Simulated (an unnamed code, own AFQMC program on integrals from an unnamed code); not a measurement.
# CHGe+ (triplet): AFQMC on the coupled-cluster ladder, aug-cc-pVTZ

How near does AFQMC come to the top of the ladder for CHGe+ (triplet)?

Method: aug-cc-pVTZ, frozen cores; program: unnamed code, Gaussian basis, and an in-house AFQMC program on its integrals; all values are calculated.

Plan: PBE (unrestricted); CCSD(T) on UHF; r2SCAN (unrestricted); PBE0 (unrestricted); B3LYP (unrestricted); CCSD(T) on UHF; wB97M-V (unrestricted); CCSD(T) on UHF; B2PLYP (unrestricted); Phaseless AFQMC, CISD trial on UHF.

4 further runs of the same task are left out: 4 that didn't finish.

### Step 1. What is computed

The geometry is a PBE0/def2-TZVP stationary point (not a proven minimum) of the parent state, kept for this charge and spin. No spin-orbit coupling is included. The filled d shell of Ge may be among the frozen orbitals whatever the setting's name suggests; the logs give the count.

3 atoms, charge 1, spin multiplicity 3.

Atoms are counted from 1 here; the program's logs count them from 0.

Bond lengths: Ge1–C2 1.782 Å, Ge1–H3 1.541 Å. Angles: C2–Ge1–H3 180.0°.

### Step 2. PBE (unrestricted)

Contents of in.yaml:

```yaml
crystal:
  periodic: [false, false, false]
  atoms:
    - {symbol: Ge, position_ang: [0.000000, 0.000000, 0.080265]}
    - {symbol: C, position_ang: [0.000000, 0.000000, -1.701841]}
    - {symbol: H, position_ang: [0.000000, 0.000000, 1.621576]}
basis:
  gaussian: {orbitals: aug-cc-pVTZ}
total_charge: 1
magnetization: {spin_polarized: true, initial_magnetization: 2}
hamiltonian: {xc: {name: PBE}}
output: {orbitals: {seedname: orbitals}}
```

The run is started by

```
> dft run in.yaml --threads 1 --pin off --events-out ev --progress --plain --max-ram 8192MiB --backend cpu
```

Output:

```text
Functional definition: PBE
  name "PBE"
  cite "Perdew, Burke & Ernzerhof, Phys. Rev. Lett. 77, 3865 (1996) doi:10.1103/PhysRevLett.77.3865"
  parent pbe
  parameter kappa = 0.804
  parameter beta = 0.06672455060314922
  exchange = pbe_x(kappa = kappa, mu = beta*pi^2/3)
  correlation = pbe_c(beta = beta)
696 factors; their error is unknown
mean field evaluation 1: about -57535.0540 eV, gradient 4.6e1 eV
mean field evaluation 2: about -57463.8667 eV, gradient 8.4e1 eV
mean field evaluation 4: about -57547.5062 eV, gradient 5.9e0 eV
mean field evaluation 8: about -57547.7972 eV, gradient 8.5e-2 eV
mean field evaluation 16: about -57547.7830 eV, gradient 2.5e-5 eV
mean field evaluation 32: about -57546.8191 eV, gradient 5.9e-4 eV
mean field -57547.78301982 eV, -2114.8420186901 hartree, gradient 2.5e-5 eV, S^2 2.004878; 5 other end points of the search recorded, 0 dependent functions left out
reference -57547.78305891 eV, -2114.8420201265 hartree; 20, 18 occupied and 108, 110 virtual orbitals, 696 factors
Total energy: -57547.78305891 eV, -2114.8420201265 hartree
```

It took 6.5 s on 1 thread of AMD EPYC 7R13 (Zen 3), shared host; peak memory 1.9 GiB.

From the report: ⟨S²⟩ of the determinant 2.005 (pure triplet: 2.00).

### Step 3. CCSD(T) on UHF

Edit in.yaml of step 2 so:

```diff
@@ -10,3 +10,2 @@
 magnetization: {spin_polarized: true, initial_magnetization: 2}
-hamiltonian: {xc: {name: PBE}}
-output: {orbitals: {seedname: orbitals}}
+correlation: {method: ccsd_t, electrons: outside_noble_gas, hamiltonian_folder: ham}
```

The run is started by

```
> dft run in.yaml --threads 1 --pin off --events-out ev --progress --plain --max-ram 24576MiB --backend cuda --devices 0, --max-vram 18GiB
```

Output:

```text
Functional definition: HF
  name "HF"
  cite "Fock, Z. Phys. 61, 126 (1930) doi:10.1007/BF01340294"
  parent pbe
  exchange = exact_x
  correlation = 0
782 factors; integrals over basis functions are off by at most 1.3e-3 eV
mean field evaluation 1: about -57504.9841 eV, gradient 2.0e1 eV
mean field evaluation 2: about -57504.9869 eV, gradient 2.0e1 eV
mean field evaluation 4: about -57507.4050 eV, gradient 2.1e0 eV
mean field evaluation 8: about -57507.4552 eV, gradient 2.6e-1 eV
mean field evaluation 16: about -57504.9841 eV, gradient 2.0e1 eV
mean field evaluation 32: about -57504.7848 eV, gradient 9.0e-6 eV
mean field evaluation 64: about -57507.4653 eV, gradient 2.8e-1 eV
mean field evaluation 96: about -57506.7341 eV, gradient 6.0e0 eV
mean field evaluation 128: about -57507.4097 eV, gradient 1.9e0 eV
mean field evaluation 160: about -57507.2914 eV, gradient 7.4e-1 eV
mean field evaluation 192: about -57507.1343 eV, gradient 1.1e-1 eV
mean field evaluation 224: about -57507.4663 eV, gradient 1.9e-1 eV
mean field evaluation 256: about -57507.4623 eV, gradient 8.7e-4 eV
mean field evaluation 288: about -57503.3115 eV, gradient 7.9e0 eV
mean field evaluation 320: about -57503.6774 eV, gradient 8.7e0 eV
mean field evaluation 352: about -57504.7848 eV, gradient 2.0e-3 eV
mean field evaluation 384: about -57504.5106 eV, gradient 3.3e-3 eV
mean field evaluation 416: about -57503.8269 eV, gradient 1.8e-2 eV
mean field evaluation 448: about -57506.3223 eV, gradient 3.9e0 eV
mean field evaluation 480: about -57506.6696 eV, gradient 1.9e0 eV
mean field evaluation 512: about -57505.8395 eV, gradient 3.4e0 eV
mean field evaluation 544: about -57506.5213 eV, gradient 1.5e0 eV
mean field evaluation 576: about -57506.4092 eV, gradient 3.4e-1 eV
mean field evaluation 608: about -57507.1344 eV, gradient 2.8e-4 eV
mean field -57507.46647413 eV, -2113.3604129636 hartree, gradient 1.7e-6 eV, S^2 2.679087; 16 other end points of the search recorded, 0 dependent functions left out
determinant -57507.46647413 eV, -2113.3604129636 hartree, with singles and doubles -57512.53643029 eV, -2113.5467304158 hartree
determinant -57507.46230791 eV, -2113.3602598577 hartree, with singles and doubles -57513.39311290 eV, -2113.5782129210 hartree
determinant -57507.13441295 eV, -2113.3482099403 hartree, with singles and doubles -57513.08274056 eV, -2113.5668069478 hartree
determinant -57505.15615363 eV, -2113.2755102512 hartree, with singles and doubles -57509.96201107 eV, -2113.4521222543 hartree
determinant -57504.78475412 eV, -2113.2618615707 hartree, with singles and doubles -57509.73872768 eV, -2113.4439167413 hartree
determinant -57504.51057406 eV, -2113.2517856395 hartree, with singles and doubles -57509.81548217 eV, -2113.4467374168 hartree
determinant -57503.82687999 eV, -2113.2266603460 hartree, with singles and doubles -57509.07496717 eV, -2113.4195239924 hartree
determinant -57507.46647413 eV, -2113.3604129636 hartree, with singles and doubles -57512.55190897 eV, -2113.5472992470 hartree
determinant -57507.46230791 eV, -2113.3602598577 hartree, with singles and doubles -57513.28220570 eV, -2113.5741371566 hartree
determinant -57507.13441295 eV, -2113.3482099403 hartree, with singles and doubles -57513.24183796 eV, -2113.5726536697 hartree
15 core orbitals not correlated: weight in the atoms' cores, before any rotation towards them, 0.998 or more for the frozen orbitals, at most 0.001 for the correlated occupied ones
reference -57507.46230791 eV, -2113.3602598577 hartree; 5, 3 occupied and 108, 110 virtual orbitals, 782 factors
second order -5.04156300 eV of doubles, -0.00000000 eV of singles
cycle   1  -5.81989870 eV  change   -9.1e-7 eV  update   7.9e-6
perturbative correction -0.33281623 eV, -0.0122307710 hartree
Total energy: -57513.61502284 eV, -2113.5863679611 hartree
```

Run time: 22 s. Hardware: 1 × NVIDIA H100 80GB HBM3 with 1 thread of AMD EPYC 7R13 (Zen 3), shared host; peak host memory 1.9 GiB.

From the report: ⟨S²⟩ of the determinant 2.023 (pure triplet: 2.00); correlation -6.1527 eV; T1 0.030; largest double amplitude 0.08.

This run also writes the integrals to the folder ham.

### Step 4. r2SCAN (unrestricted)

Edit in.yaml of step 3 so:

```diff
@@ -10,2 +10,2 @@
 magnetization: {spin_polarized: true, initial_magnetization: 2}
-correlation: {method: ccsd_t, electrons: outside_noble_gas, hamiltonian_folder: ham}
+hamiltonian: {xc: {name: r2SCAN}}
```

The run is started by

```
> dft run in.yaml --threads 1 --pin off --events-out ev --progress --plain --max-ram 8192MiB --backend cpu
```

Output:

```text
Functional definition: r2SCAN
  name "r2SCAN"
  cite "Furness, Kaplan, Ning, Perdew & Sun, J. Phys. Chem. Lett. 11, 8208 (2020) doi:10.1021/acs.jpclett.0c02405"
  cite "Furness, Kaplan, Ning, Perdew & Sun, J. Phys. Chem. Lett. 11, 9248 (2020) doi:10.1021/acs.jpclett.0c03077"
  parent r2scan
  parameter k0 = 0.174
  parameter k1 = 0.065
  parameter a1 = 4.9479
  exchange = r2scan_x(k0 = k0, k1 = k1, a1 = a1)
  correlation = r2scan_c
696 factors; their error is unknown
mean field evaluation 1: about -57546.6222 eV, gradient 4.0e1 eV
mean field evaluation 2: about -57485.3464 eV, gradient 7.9e1 eV
mean field evaluation 4: about -57556.6294 eV, gradient 3.7e0 eV
mean field evaluation 8: about -57556.7091 eV, gradient 6.5e-2 eV
mean field evaluation 16: about -57556.6970 eV, gradient 3.5e-4 eV
mean field evaluation 32: about -57555.9261 eV, gradient 1.7e-1 eV
mean field -57556.69698625 eV, -2115.1696009143 hartree, gradient 3.0e-5 eV, S^2 2.012138; 5 other end points of the search recorded, 0 dependent functions left out
reference -57556.69699962 eV, -2115.1696014055 hartree; 20, 18 occupied and 108, 110 virtual orbitals, 696 factors
Total energy: -57556.69699962 eV, -2115.1696014055 hartree
```

It took 19 s on 1 thread of AMD EPYC 7R13 (Zen 3), shared host; peak memory 1.9 GiB.

From the report: ⟨S²⟩ of the determinant 2.012 (pure triplet: 2.00).

### Step 5. PBE0 (unrestricted)

Edit in.yaml of step 4 so:

```diff
@@ -10,2 +10,3 @@
 magnetization: {spin_polarized: true, initial_magnetization: 2}
-hamiltonian: {xc: {name: r2SCAN}}
+hamiltonian: {xc: {name: PBE0}}
+output: {orbitals: {seedname: orbitals}}
```

Same command.

Output:

```text
Functional definition: PBE0
  name "PBE0"
  cite "Adamo & Barone, J. Chem. Phys. 110, 6158 (1999) doi:10.1063/1.478522"
  cite "Perdew, Burke & Ernzerhof, Phys. Rev. Lett. 77, 3865 (1996) doi:10.1103/PhysRevLett.77.3865"
  parent pbe
  parameter a = 0.25
  parameter kappa = 0.804
  parameter beta = 0.06672455060314922
  exchange = (1 - a)*pbe_x(kappa = kappa, mu = beta*pi^2/3) + a*exact_x
  correlation = pbe_c(beta = beta)
762 factors; their error is unknown
mean field evaluation 1: about -57540.4341 eV, gradient 3.7e1 eV
mean field evaluation 2: about -57493.6439 eV, gradient 7.2e1 eV
mean field evaluation 4: about -57548.8135 eV, gradient 2.7e0 eV
mean field evaluation 8: about -57548.8437 eV, gradient 1.3e-1 eV
mean field evaluation 16: about -57549.0907 eV, gradient 3.6e-4 eV
mean field -57549.09068834 eV, -2114.8900746217 hartree, gradient 2.6e-5 eV, S^2 2.006198; 1 other end points of the search recorded, 0 dependent functions left out
reference -57549.09071714 eV, -2114.8900756802 hartree; 20, 18 occupied and 108, 110 virtual orbitals, 762 factors
Total energy: -57549.09071714 eV, -2114.8900756802 hartree
```

Run time: 3.9 s. Hardware: 1 thread of AMD EPYC 7R13 (Zen 3), shared host; peak memory 1.9 GiB.

From the report: ⟨S²⟩ of the determinant 2.006 (pure triplet: 2.00).

### Step 6. B3LYP (unrestricted)

Edit in.yaml of step 5 so:

```diff
@@ -10,3 +10,2 @@
 magnetization: {spin_polarized: true, initial_magnetization: 2}
-hamiltonian: {xc: {name: PBE0}}
-output: {orbitals: {seedname: orbitals}}
+hamiltonian: {xc: {name: B3LYP}}
```

The command is unchanged.

Output:

```text
Functional definition: B3LYP
  name "B3LYP"
  cite "Stephens, Devlin, Chabalowski & Frisch, J. Phys. Chem. 98, 11623 (1994) doi:10.1021/j100096a001"
  cite "Becke, Phys. Rev. A 38, 3098 (1988) doi:10.1103/PhysRevA.38.3098"
  cite "Lee, Yang & Parr, Phys. Rev. B 37, 785 (1988) doi:10.1103/PhysRevB.37.785"
  cite "Vosko, Wilk & Nusair, Can. J. Phys. 58, 1200 (1980) doi:10.1139/p80-159"
  parameter a0 = 0.2
  parameter ax = 0.72
  parameter ac = 0.81
  exchange = (1 - a0 - ax)*slater_x + ax*b88_x + a0*exact_x
  correlation = (1 - ac)*vwn_rpa_c + ac*lyp_c
753 factors; their error is unknown
mean field evaluation 1: about -57548.7570 eV, gradient 4.1e1 eV
mean field evaluation 2: about -57493.9965 eV, gradient 7.6e1 eV
mean field evaluation 4: about -57558.6613 eV, gradient 3.0e0 eV
mean field evaluation 8: about -57558.7012 eV, gradient 2.4e-2 eV
mean field evaluation 16: about -57558.8957 eV, gradient 7.3e-5 eV
mean field -57558.89568488 eV, -2115.2504015985 hartree, gradient 1.2e-5 eV, S^2 2.003992; 1 other end points of the search recorded, 0 dependent functions left out
reference -57558.89589054 eV, -2115.2504091563 hartree; 20, 18 occupied and 108, 110 virtual orbitals, 753 factors
Total energy: -57558.89589054 eV, -2115.2504091563 hartree
```

Wall time 7 s (1 thread of AMD EPYC 7R13 (Zen 3), shared host); peak memory 1.9 GiB.

From the report: ⟨S²⟩ of the determinant 2.004 (pure triplet: 2.00).

### Step 7. CCSD(T) on UHF

Edit in.yaml of step 6 so:

```diff
@@ -7,5 +7,5 @@
 basis:
-  gaussian: {orbitals: aug-cc-pVTZ}
+  gaussian: {orbitals: "def2-TZVPPD.json"}
 total_charge: 1
 magnetization: {spin_polarized: true, initial_magnetization: 2}
-hamiltonian: {xc: {name: B3LYP}}
+correlation: {method: ccsd_t, electrons: outside_noble_gas}
```

The run is started by

```
> dft run in.yaml --threads 1 --pin off --events-out ev --progress --plain --max-ram 24576MiB --backend cuda --devices 0, --max-vram 18GiB
```

Output:

```text
Functional definition: HF
  name "HF"
  cite "Fock, Z. Phys. 61, 126 (1930) doi:10.1007/BF01340294"
  parent pbe
  exchange = exact_x
  correlation = 0
659 factors; integrals over basis functions are off by at most 1.4e-3 eV
mean field evaluation 1: about -57504.0619 eV, gradient 1.9e1 eV
mean field evaluation 2: about -57504.0631 eV, gradient 1.9e1 eV
mean field evaluation 4: about -57506.3627 eV, gradient 2.3e0 eV
mean field evaluation 8: about -57506.4095 eV, gradient 2.6e-1 eV
mean field evaluation 16: about -57505.3879 eV, gradient 1.2e1 eV
mean field evaluation 32: about -57506.4165 eV, gradient 4.5e-4 eV
mean field evaluation 64: about -57503.7318 eV, gradient 2.6e-6 eV
mean field evaluation 96: about -57505.3705 eV, gradient 1.3e0 eV
mean field evaluation 128: about -57506.4271 eV, gradient 1.9e-3 eV
mean field evaluation 160: about -57506.0970 eV, gradient 1.5e-4 eV
mean field evaluation 192: about -57506.2473 eV, gradient 7.3e-1 eV
mean field evaluation 224: about -57506.4165 eV, gradient 1.2e-3 eV
mean field evaluation 256: about -57506.4165 eV, gradient 2.7e-3 eV
mean field evaluation 288: about -57502.3230 eV, gradient 8.0e0 eV
mean field evaluation 320: about -57503.7090 eV, gradient 7.3e-1 eV
mean field evaluation 352: about -57503.4493 eV, gradient 3.8e-1 eV
mean field evaluation 384: about -57502.7964 eV, gradient 1.5e-1 eV
mean field evaluation 416: about -57502.6694 eV, gradient 6.2e0 eV
mean field evaluation 448: about -57505.2888 eV, gradient 6.7e-1 eV
mean field evaluation 480: about -57505.3467 eV, gradient 3.3e-1 eV
mean field evaluation 512: about -57505.3410 eV, gradient 2.9e-1 eV
mean field evaluation 544: about -57505.3065 eV, gradient 4.9e-1 eV
mean field evaluation 576: about -57505.3280 eV, gradient 2.9e-1 eV
mean field -57506.42588217 eV, -2113.3221719144 hartree, gradient 2.7e-6 eV, S^2 2.678518; 17 other end points of the search recorded, 0 dependent functions left out
determinant -57506.42588217 eV, -2113.3221719144 hartree, with singles and doubles -57511.43979083 eV, -2113.5064296590 hartree
determinant -57506.41646839 eV, -2113.3218259642 hartree, with singles and doubles -57512.29501670 eV, -2113.5378586299 hartree
determinant -57506.09698055 eV, -2113.3100850028 hartree, with singles and doubles -57511.99237786 eV, -2113.5267368576 hartree
determinant -57504.10919175 eV, -2113.2370351118 hartree, with singles and doubles -57508.86277926 eV, -2113.4117262305 hartree
determinant -57503.73180071 eV, -2113.2231662469 hartree, with singles and doubles -57508.63996912 eV, -2113.4035381089 hartree
determinant -57503.46091943 eV, -2113.2132115432 hartree, with singles and doubles -57508.70944969 eV, -2113.4060914727 hartree
determinant -57502.79751099 eV, -2113.1888317329 hartree, with singles and doubles -57507.99627200 eV, -2113.3798826759 hartree
determinant -57506.42588217 eV, -2113.3221719144 hartree, with singles and doubles -57511.45808613 eV, -2113.5071019990 hartree
determinant -57506.41646839 eV, -2113.3218259642 hartree, with singles and doubles -57512.18905337 eV, -2113.5339645496 hartree
determinant -57506.09698055 eV, -2113.3100850028 hartree, with singles and doubles -57512.15016168 eV, -2113.5325353062 hartree
15 core orbitals not correlated: weight in the atoms' cores, before any rotation towards them, 0.998 or more for the frozen orbitals, at most 0.001 for the correlated occupied ones
reference -57506.41646839 eV, -2113.3218259642 hartree; 5, 3 occupied and 88, 90 virtual orbitals, 659 factors
second order -4.98137278 eV of doubles, -0.00000000 eV of singles
cycle   1  -5.77258628 eV  change   -1.3e-6 eV  update   7.4e-6
perturbative correction -0.32696172 eV, -0.0120156217 hartree
Total energy: -57512.51601639 eV, -2113.5459802188 hartree
```

Wall time 21 s (1 × NVIDIA H100 80GB HBM3 with 1 thread of AMD EPYC 7R13 (Zen 3), shared host); peak host memory 1.9 GiB.

From the report: ⟨S²⟩ of the determinant 2.023 (pure triplet: 2.00); correlation -6.0995 eV; T1 0.031; largest double amplitude 0.08.

### Step 8. wB97M-V (unrestricted)

Edit in.yaml of step 7 so:

```diff
@@ -7,5 +7,6 @@
 basis:
-  gaussian: {orbitals: "def2-TZVPPD.json"}
+  gaussian: {orbitals: aug-cc-pVTZ}
 total_charge: 1
 magnetization: {spin_polarized: true, initial_magnetization: 2}
-correlation: {method: ccsd_t, electrons: outside_noble_gas}
+hamiltonian: {xc: {name: wB97M-V}}
+output: {orbitals: {seedname: orbitals}}
```

The run is started by

```
> dft run in.yaml --threads 1 --pin off --events-out ev --progress --plain --max-ram 8192MiB --backend cpu
```

Output:

```text
Functional definition: wB97M-V
  name "wB97M-V"
  cite "Mardirossian & Head-Gordon, J. Chem. Phys. 144, 214110 (2016) doi:10.1063/1.4952647"
  cite "Becke, J. Chem. Phys. 107, 8554 (1997) doi:10.1063/1.475007"
  cite "Vydrov & Van Voorhis, J. Chem. Phys. 133, 244103 (2010) doi:10.1063/1.3521275"
  # Of w^i u^j: cxij and so on, Table III.
  parameter omega = 0.3/bohr
  parameter cx = 0.15
  parameter cx01 = 1.007
  parameter cx10 = 0.259
  parameter css00 = 0.443
  parameter css04 = -1.437
  parameter css10 = -4.535
  parameter css20 = -3.390
  parameter css43 = 4.278
  parameter cos00 = 1.000
  parameter cos10 = 1.358
  parameter cos20 = 2.924
  parameter cos21 = -8.812
  parameter cos60 = -1.390
  parameter cos61 = 9.142
  parameter b = 6.0
  parameter c = 0.01
  gx(w, u) = 1 - cx + cx01*u + cx10*w
  gss(w, u) = css00 + css04*u^4 + css10*w + css20*w^2 + css43*w^4*u^3
  gos(w, u) = cos00 + cos10*w + (cos20 + cos21*u)*w^2 + (cos60 + cos61*u)*w^6
  exchange = spin_sum(e_x_unif_sr(omega)*gx(b97_w, b97_u_x)) + cx*exact_x_sr(omega) + exact_x_lr(omega)
  correlation = spin_sum(e_c_pw_mod_same_spin*gss(b97_w, b97_u_same))
      + integral(e_c_pw_mod_opposite_spin*gos(b97_w_opposite, b97_u_opposite)) + vv10(b, c)
733 factors; their error is unknown
224 factors; integrals over basis functions are off by at most 3.9e-5 eV
mean field evaluation 1: about -57548.2395 eV, gradient 3.1e1 eV
mean field evaluation 2: about -57543.9217 eV, gradient 3.9e1 eV
mean field evaluation 4: about -57553.8361 eV, gradient 1.1e0 eV
mean field evaluation 8: about -57553.8451 eV, gradient 5.4e-2 eV
mean field evaluation 16: about -57553.9878 eV, gradient 2.9e-4 eV
mean field -57553.98783026 eV, -2115.0700412681 hartree, gradient 5.3e-5 eV, S^2 2.003661; 1 other end points of the search recorded, 0 dependent functions left out
reference -57553.98787250 eV, -2115.0700428201 hartree; 20, 18 occupied and 108, 110 virtual orbitals, 733 factors
Total energy: -57553.98787250 eV, -2115.0700428201 hartree
```

Wall time 27 s (1 thread of AMD EPYC 7R13 (Zen 3), shared host); peak memory 1.9 GiB.

From the report: ⟨S²⟩ of the determinant 2.004 (pure triplet: 2.00).

[end of part 1 of 2]
